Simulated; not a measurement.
# Ni3Au (I4/mmm): reference runs, part 2 of 2

Earlier steps stand in the parts before.

## Step 3: Single point, PBE, collinear spin, ferromagnetic start (atoms moved at random, drawn with an rms of 0.05 Å)

input.yaml reads:

```yaml
crystal:
  lattice:
    - [-1.836868, 1.836868, 3.740849]
    - [1.836868, -1.836868, 3.740849]
    - [1.836868, 1.836868, -3.740849]
  atoms:
    - { symbol: Au, position: [0.015235, 0.012109, 0.018744] }
    - { symbol: Ni, position: [0.496689, 0.491939, -0.015773], spin: 1.0 }
    - { symbol: Ni, position: [0.252236, 0.76246, 0.506434], spin: 1.0 }
    - { symbol: Ni, position: [0.752098, 0.255323, 0.497094], spin: 1.0 }
hamiltonian:
  xc: pbe
  pseudopotentials: { kind: paw }
magnetization:
  spin_polarized: true
kpoints:
  mp_grid: { grid: [10, 10, 10] }
scf:
  occupations: { method: fermi_dirac, width: 0.05 }
output:
  forces: true
  stress: true
  eigenvalues: true
```

Potentials or basis: built-in PAW.

Command:

```bash
$ dft run input.yaml --threads 2 --pin off --max-ram 5120MiB --backend cpu --events-out ev --progress --plain --runs-dir out
```

Log:

```text
Warning: RAYON_NUM_THREADS=2 ignored (pool sized by the plan → 2); use --threads N
Engine: dft, x86_64-unknown-linux-gnu
Pseudopotentials: kind: paw
Pseudopotential: Au, paw, valence charge 19, recommended cutoff 420 eV (normal), Au.paw
Pseudopotential: Ni, paw, valence charge 18, recommended cutoff 420 eV (normal), Ni.paw
Functional definition: PBE
  parameter kappa = 0.804
  parameter beta = 0.06672455060314922
  exchange = pbe_x(kappa = kappa, mu = beta*pi^2/3)
  correlation = pbe_c(beta = beta)
Crystal: 4 atoms, lattice volume = 50.488 Å³
Basis set: ecut = 420 eV, 1001 PW (Γ), exchange–correlation on 64×64×64 points (8 copies of the dense FFT grid, shifted against one another)
Bands: 46, of which v1, the nominal top of the filled ones, is band 37 counted from 1 (36 counted from 0)
Symmetry: 1 space group operations
Space group: P1 (ITA 1), of the structure as read, at distance tolerance 3.7e-5 Å
Magnetic group: BNS 1.1 (UNI 1), of the structure as read, at distance tolerance 3.7e-5 Å
k-points: 504 of 1000 (time reversal used)
Non-local potential: Au, projectors of the file, l = 0: 3, l = 1: 2, l = 2: 2, l = 3: 1
Non-local potential: Ni, projectors of the file, l = 0: 3, l = 1: 2, l = 2: 3, l = 3: 1
PAW form: soft (Blöchl's): semilocal exchange-correlation on the pseudo side does not see the compensation charge
PAW one-centre angular grid: Au, 590 points (default); XC on 64 Gauss nodes
PAW one-centre angular grid: Ni, 590 points (default); XC on 64 Gauss nodes
Initial density: superposition of atomic densities (chi_scale 0.1, normalization cell, long waves kept (reshape's long-wave potential 0.00 eV rms))
Starting moments: Σ|m| = 3 μB on 3 of 4 sites
Initial wavefunctions: pseudopotential atomic-orbital guess
Functional: x = pbe(κ = 0.804, μ = 0.2195149727645171), c = pbe(β = 0.06672455060314922)
SCF iter   1: F=—  HF=-30668.638262 eV  |F-HF|=—  |Δ(HF+E_count)|=         —  Δρ=2.34e-1 (↑1.20e-1 ↓2.34e-1)  dr2=7.87e1  dr2_m=3.46e0  M=0.783 μB ∫|m|=0.825 μB  β_m=0.30  ethr=3.10e-3  ⟨swp⟩=5.6  Hψ=152699  notcnv=0  defer=363
Mixer restart at iter 1: flushing history
preconditioner: auto → Kerker (q_TF=auto, 2.901 Å⁻¹)  [metal: Δε(μ)=0.001 eV  Ē_g=9.110 eV  σ=0.050 eV  W_gap=0.00  n_scr=14 (ndim 8)  ℏωp=33.5 eV  f_vac=0.000  D(μ)=7.40/eV (n_scr^D=114)]
spin=Collinear: Kerker preconditioning applied to the charge; magnetization (m = ρ↑ − ρ↓) channel mixes plain (no charge-response kernel on spin).
SCF iter   2: F=—  HF=-30668.268356 eV  |F-HF|=—  |Δ(HF+E_count)|=   3.70e-1  Δρ=5.37e-2 (↑3.82e-2 ↓5.37e-2)  dr2=7.40e0  dr2_m=1.75e-1  M=1.749 μB ∫|m|=1.877 μB  β_m=0.34  ethr=3.10e-3  ⟨swp⟩=3.0  Hψ=102694  notcnv=0  defer=2522
SCF iter   3: F=—  HF=-30667.902432 eV  |F-HF|=—  |Δ(HF+E_count)|=   3.66e-1  Δρ=3.73e-2 (↑2.16e-2 ↓3.73e-2)  dr2=2.82e0  dr2_m=5.25e-2  M=1.711 μB ∫|m|=1.870 μB  β_m=0.37  ethr=3.10e-3  ⟨swp⟩=2.8  Hψ=79888  notcnv=0  defer=2660
[... 6 lines left out ...]
SCF iter  10: F=—  HF=-30668.126471 eV  |F-HF|=—  |Δ(HF+E_count)|=   1.22e-6  Δρ=3.42e-4 (↑1.36e-4 ↓3.42e-4)  dr2=7.97e-5  dr2_m=5.54e-6  M=1.717 μB ∫|m|=1.965 μB  β_m=0.84  ethr=8.18e-8  ⟨swp⟩=2.0  Hψ=66480  notcnv=0  defer=2810
SCF iter  11: F=—  HF=-30668.126467 eV  |F-HF|=—  |Δ(HF+E_count)|=   4.46e-6  Δρ=2.32e-4 (↑9.99e-5 ↓2.32e-4)  dr2=3.91e-5  dr2_m=2.23e-6  M=1.717 μB ∫|m|=1.965 μB  β_m=0.68  ethr=8.18e-8  ⟨swp⟩=2.0  Hψ=60473  notcnv=0  defer=2810
SCF iter  12: F=—  HF=-30668.126462 eV  |F-HF|=—  |Δ(HF+E_count)|=   4.61e-6  Δρ=3.84e-5 (↑2.37e-5 ↓3.84e-5)  dr2=1.51e-6  dr2_m=5.96e-8  M=1.717 μB ∫|m|=1.965 μB  β_m=0.76  ethr=5.36e-8  ⟨swp⟩=2.0  Hψ=56628  notcnv=0  defer=2810
SCF iter  13: F=—  HF=-30668.126462 eV  |F-HF|=—  |Δ(HF+E_count)|=   8.54e-8  Δρ=2.88e-5 (↑5.91e-6 ↓2.88e-5)  dr2=3.64e-7  dr2_m=8.68e-8  M=1.717 μB ∫|m|=1.965 μB  β_m=0.88  ethr=2.07e-9  ⟨swp⟩=2.2  Hψ=58303  notcnv=0  defer=2810
SCF iter  14: F=—  HF=-30668.126462 eV  |F-HF|=—  |Δ(HF+E_count)|=   5.70e-8  Δρ=2.69e-5 (↑1.25e-5 ↓2.69e-5)  dr2=4.65e-7  dr2_m=4.36e-8  M=1.717 μB ∫|m|=1.965 μB  β_m=0.94  ethr=4.98e-10  ⟨swp⟩=2.0  Hψ=59813  notcnv=0  defer=2810
SCF iter  15: F=—  HF=-30668.126462 eV  |F-HF|=—  |Δ(HF+E_count)|=   3.90e-8  Δρ=1.04e-5 (↑3.22e-6 ↓1.04e-5)  dr2=5.62e-8  dr2_m=9.65e-9  M=1.717 μB ∫|m|=1.965 μB  β_m=0.89  ethr=4.98e-10  ⟨swp⟩=2.0  Hψ=60561  notcnv=0  defer=2810
SCF iter  16: F=—  HF=-30668.126462 eV  |F-HF|=—  |Δ(HF+E_count)|=   2.23e-9  Δρ=5.30e-6 (↑2.15e-6 ↓5.30e-6)  dr2=1.88e-8  dr2_m=1.44e-9  M=1.717 μB ∫|m|=1.965 μB  β_m=0.81  ethr=7.70e-11  ⟨swp⟩=2.0  Hψ=56524  notcnv=0  defer=2810
SCF iter  17: F=-30668.126462 eV  HF=-30668.126462 eV  |F-HF|=6.17e-9  |Δ(HF+E_count)|=   1.85e-9  Δρ=3.35e-6 (↑7.97e-7 ↓3.35e-6)  dr2=6.97e-9  dr2_m=7.91e-10  M=1.717 μB ∫|m|=1.965 μB  ethr=2.57e-11  ⟨swp⟩=8.3  Hψ=188565  notcnv=0
SCF 1 converged in 17 iterations: F = -30668.126462 eV  dr2 = 6.97e-9
SCF converged after 17 iterations
Magnetization: 1.7171 μB (37.3586 up, 35.6414 down)
Absolute magnetization: 1.9666 μB (∫|ρ↑−ρ↓|, with the PAW one-centre terms)
Spin contamination: 0.0219 ħ² per cell (⟨S²⟩ above its minimum at these occupations)
Per-site moments (μB) at R_I (Å): [(0.05409153499059793, 1.034595683215421), (0.5928119559682264, 1.034595683215421), (0.5908445614417259, 1.0575366635555148), (0.5899455189211852, 1.061583896133829)]
Free energy (F): -30668.126462 eV
Harris-Foulkes:  -30668.126462 eV  (|F-HF|=6.17e-9)
Internal energy: -30668.068622 eV  (E = F + TS)
E sigma→0 (E₀):  -30668.097542 eV
Entropy (-TS):   -0.057839 eV (-14.460 meV/atom)
Fermi energy:    18.632169 eV
--- Per-component energies (eV) ---
  E_band       = -1064.088494
  E_kinetic    = 1450.856011
  E_local      = -12301.770430  (includes V_loc(G=0)·N_el)
  E_nonlocal   = 1989.482876
  E_hartree    = 5175.338730
  E_xc         = -481.506412
  E_vxc        = -602.125025  (∫ρ·V_xc dr)
  E_paw        = -14603.229929  (= ΣΔE_a)
  E_vpaw       = -1951.210126  (= ΣTr[D̂ρ^β])
  E_aug_tail   = 0.002845  (compensation charges beyond the density's cutoff)
  E_ewald      = -11897.242314
  E_smearing   = -0.057839  (= −TS)
  E_closure    = 0.000000  (closes the sum)
  Σ components = -30668.126462   (vs F -30668.126462, Δ=0.00e0)
--- Forces (eV/Å), atoms counted from 1 ---
  atom   1  Au    -0.53110080    -0.68600691     0.04802887
  atom   2  Ni     0.59119345     0.44536362     0.07005321
  atom   3  Ni    -0.15964764     0.10409631    -0.04590249
  atom   4  Ni     0.09955750     0.13654845    -0.07218064
  max |Σ_I F_I| component: 2.52e-6 eV/Å
--- Stress (GPa, compression-positive) ---
        2.139243       0.501512      -0.420163
        0.501512       1.998082       0.031138
       -0.420163       0.031138      -0.064243
  P = ⅓ Tr σ = 1.3577 GPa (13.577 kbar)
--- Band table (eV; the first three rows and the last of 1008) ---
  k-point 0 ↑: bands = ["-87.2882", "-84.6596", "-84.6129", "-84.6018", "-45.1129", "-45.0470", "-45.0425", "-45.0392", "-45.0341", "-45.0042", "-44.9865", "-44.9703", "-44.9562", "-38.7171", "-38.7112", "-38.7049", "9.3088", "12.7520", "12.8337", "13.1798", "13.5810", "13.5946", "15.4337", "15.9779", "15.9880", "16.1425", "16.4027", "16.4150", "16.7029", "17.3899", "17.4418", "17.4860", "18.1168", "18.1779", "18.1810", "18.2304", "18.2488", "20.3296", "25.4728", "25.4791", "26.2904", "26.3238", "26.3633", "27.3918", "27.7188", "28.3378"]
  k-point 1 ↑: bands = ["-87.2882", "-84.6595", "-84.6125", "-84.6024", "-45.1126", "-45.0472", "-45.0409", "-45.0390", "-45.0319", "-45.0021", "-44.9869", "-44.9768", "-44.9557", "-38.7179", "-38.7115", "-38.7050", "9.5640", "12.8716", "12.9692", "13.2350", "13.4803", "13.6186", "15.5260", "15.7397", "16.0567", "16.2211", "16.3703", "16.4078", "16.7320", "17.3281", "17.4328", "17.4806", "17.6517", "18.0127", "18.0824", "18.1184", "18.1451", "21.1557", "24.5093", "24.5269", "24.6869", "25.3659", "26.7313", "28.9785", "29.5536", "29.6807"]
  k-point 2 ↑: bands = ["-87.2881", "-84.6591", "-84.6113", "-84.6039", "-45.1120", "-45.0491", "-45.0436", "-45.0386", "-45.0170", "-44.9977", "-44.9939", "-44.9874", "-44.9545", "-38.7197", "-38.7123", "-38.7052", "10.2962", "13.1237", "13.1796", "13.3511", "13.3717", "13.6783", "15.2672", "15.7980", "16.2671", "16.3021", "16.3621", "16.4631", "16.5954", "16.9174", "17.1629", "17.2507", "17.4823", "17.7649", "17.9392", "17.9889", "18.0379", "22.4692", "22.7490", "23.0612", "23.6946", "24.6225", "26.8086", "27.1866", "31.5364", "31.9981"]
  k-point 503 ↓: bands = ["-87.2498", "-83.9310", "-83.8888", "-83.8760", "-44.3687", "-44.3630", "-44.3455", "-44.3202", "-44.3082", "-44.3034", "-44.3005", "-44.2599", "-44.2538", "-38.6699", "-38.6647", "-38.6598", "11.2966", "12.3935", "12.7599", "13.3836", "13.4005", "13.5128", "13.5779", "16.3396", "16.3913", "17.2760", "17.3047", "17.3684", "17.9006", "17.9467", "17.9563", "18.3874", "18.5029", "18.6498", "18.7827", "18.8472", "18.8600", "19.0309", "20.6952", "20.7107", "26.8453", "28.0313", "30.6534", "31.3621", "31.3755", "32.2835"]
```

Run time: 72 s. Hardware: 2 threads of AMD EPYC 9B45 (Zen 5), shared host; peak memory 2 GiB.

What came out:

- Free energy: -30668.1265 eV
- Pressure: 1.4 GPa
- Largest force: 0.869 eV/Å
- Band gap on the k mesh: none (metal or under the smearing width)
- Net moment: 1.72 μB per cell
- Absolute moment: 1.97 μB per cell
- Site moments: Au +0.05; Ni +0.59 μB

Forces on the atoms (eV/Å):
```
Au  -0.531 -0.686  0.048
Ni   0.591  0.445  0.070
Ni  -0.160  0.104 -0.046
Ni   0.100  0.137 -0.072
```

Stress tensor (GPa, compression positive):
```
 2.14  0.50 -0.42
 0.50  2.00  0.03
-0.42  0.03 -0.06
```

Levels at points of the mesh, in eV from the Fermi level:
Spin up:
```csv
k point,band 33,band 34,band 35,band 36,band 37,band 38,band 39,band 40,band 41,band 42
"(0.00, 0.00, 0.00)",-0.52,-0.45,-0.45,-0.40,-0.38,1.70,6.84,6.85,7.66,7.69
"(0.00, 0.00, -0.50)",-0.62,-0.61,-0.59,-0.55,-0.51,-0.43,0.73,0.93,4.70,5.51
"(0.00, -0.50, 0.00)",-1.27,-1.22,-0.89,-0.78,-0.53,-0.47,3.02,3.83,8.05,8.85
"(0.00, -0.50, -0.50)",-1.28,-1.22,-0.88,-0.79,-0.53,-0.46,3.06,3.79,7.98,8.91
"(-0.50, 0.00, 0.00)",-1.28,-1.21,-0.87,-0.79,-0.53,-0.46,3.08,3.76,7.96,8.94
"(-0.50, 0.00, -0.50)",-1.28,-1.22,-0.89,-0.79,-0.52,-0.47,3.07,3.77,7.94,8.93
"(-0.50, -0.50, 0.00)",-0.62,-0.59,-0.58,-0.56,-0.53,-0.43,0.72,0.95,4.69,5.50
"(-0.50, -0.50, -0.50)",-0.56,-0.52,-0.49,-0.48,-0.40,-0.37,2.09,2.10,8.06,9.24
```
Spin down:
| k point | band 34 | band 35 | band 36 | band 37 | band 38 | band 39 |
| --- | --- | --- | --- | --- | --- | --- |
| (0.00, 0.00, 0.00) | 0.14 | 0.25 | 0.25 | 0.40 | 1.67 | 6.98 |
| (0.00, 0.00, -0.50) | -0.49 | -0.06 | -0.02 | 0.05 | 0.14 | 1.26 |
| (0.00, -0.50, 0.00) | -0.71 | -0.29 | -0.07 | -0.02 | 0.15 | 3.32 |
| (0.00, -0.50, -0.50) | -0.70 | -0.28 | -0.08 | -0.01 | 0.14 | 3.36 |
| (-0.50, 0.00, 0.00) | -0.70 | -0.27 | -0.09 | -0.02 | 0.15 | 3.39 |
| (-0.50, 0.00, -0.50) | -0.73 | -0.29 | -0.06 | -0.02 | 0.13 | 3.37 |
| (-0.50, -0.50, 0.00) | -0.44 | -0.05 | -0.01 | 0.03 | 0.13 | 1.23 |
| (-0.50, -0.50, -0.50) | 0.02 | 0.15 | 0.22 | 0.23 | 0.40 | 2.06 |

The run has no spin-orbit coupling, so splittings on Au are missing.
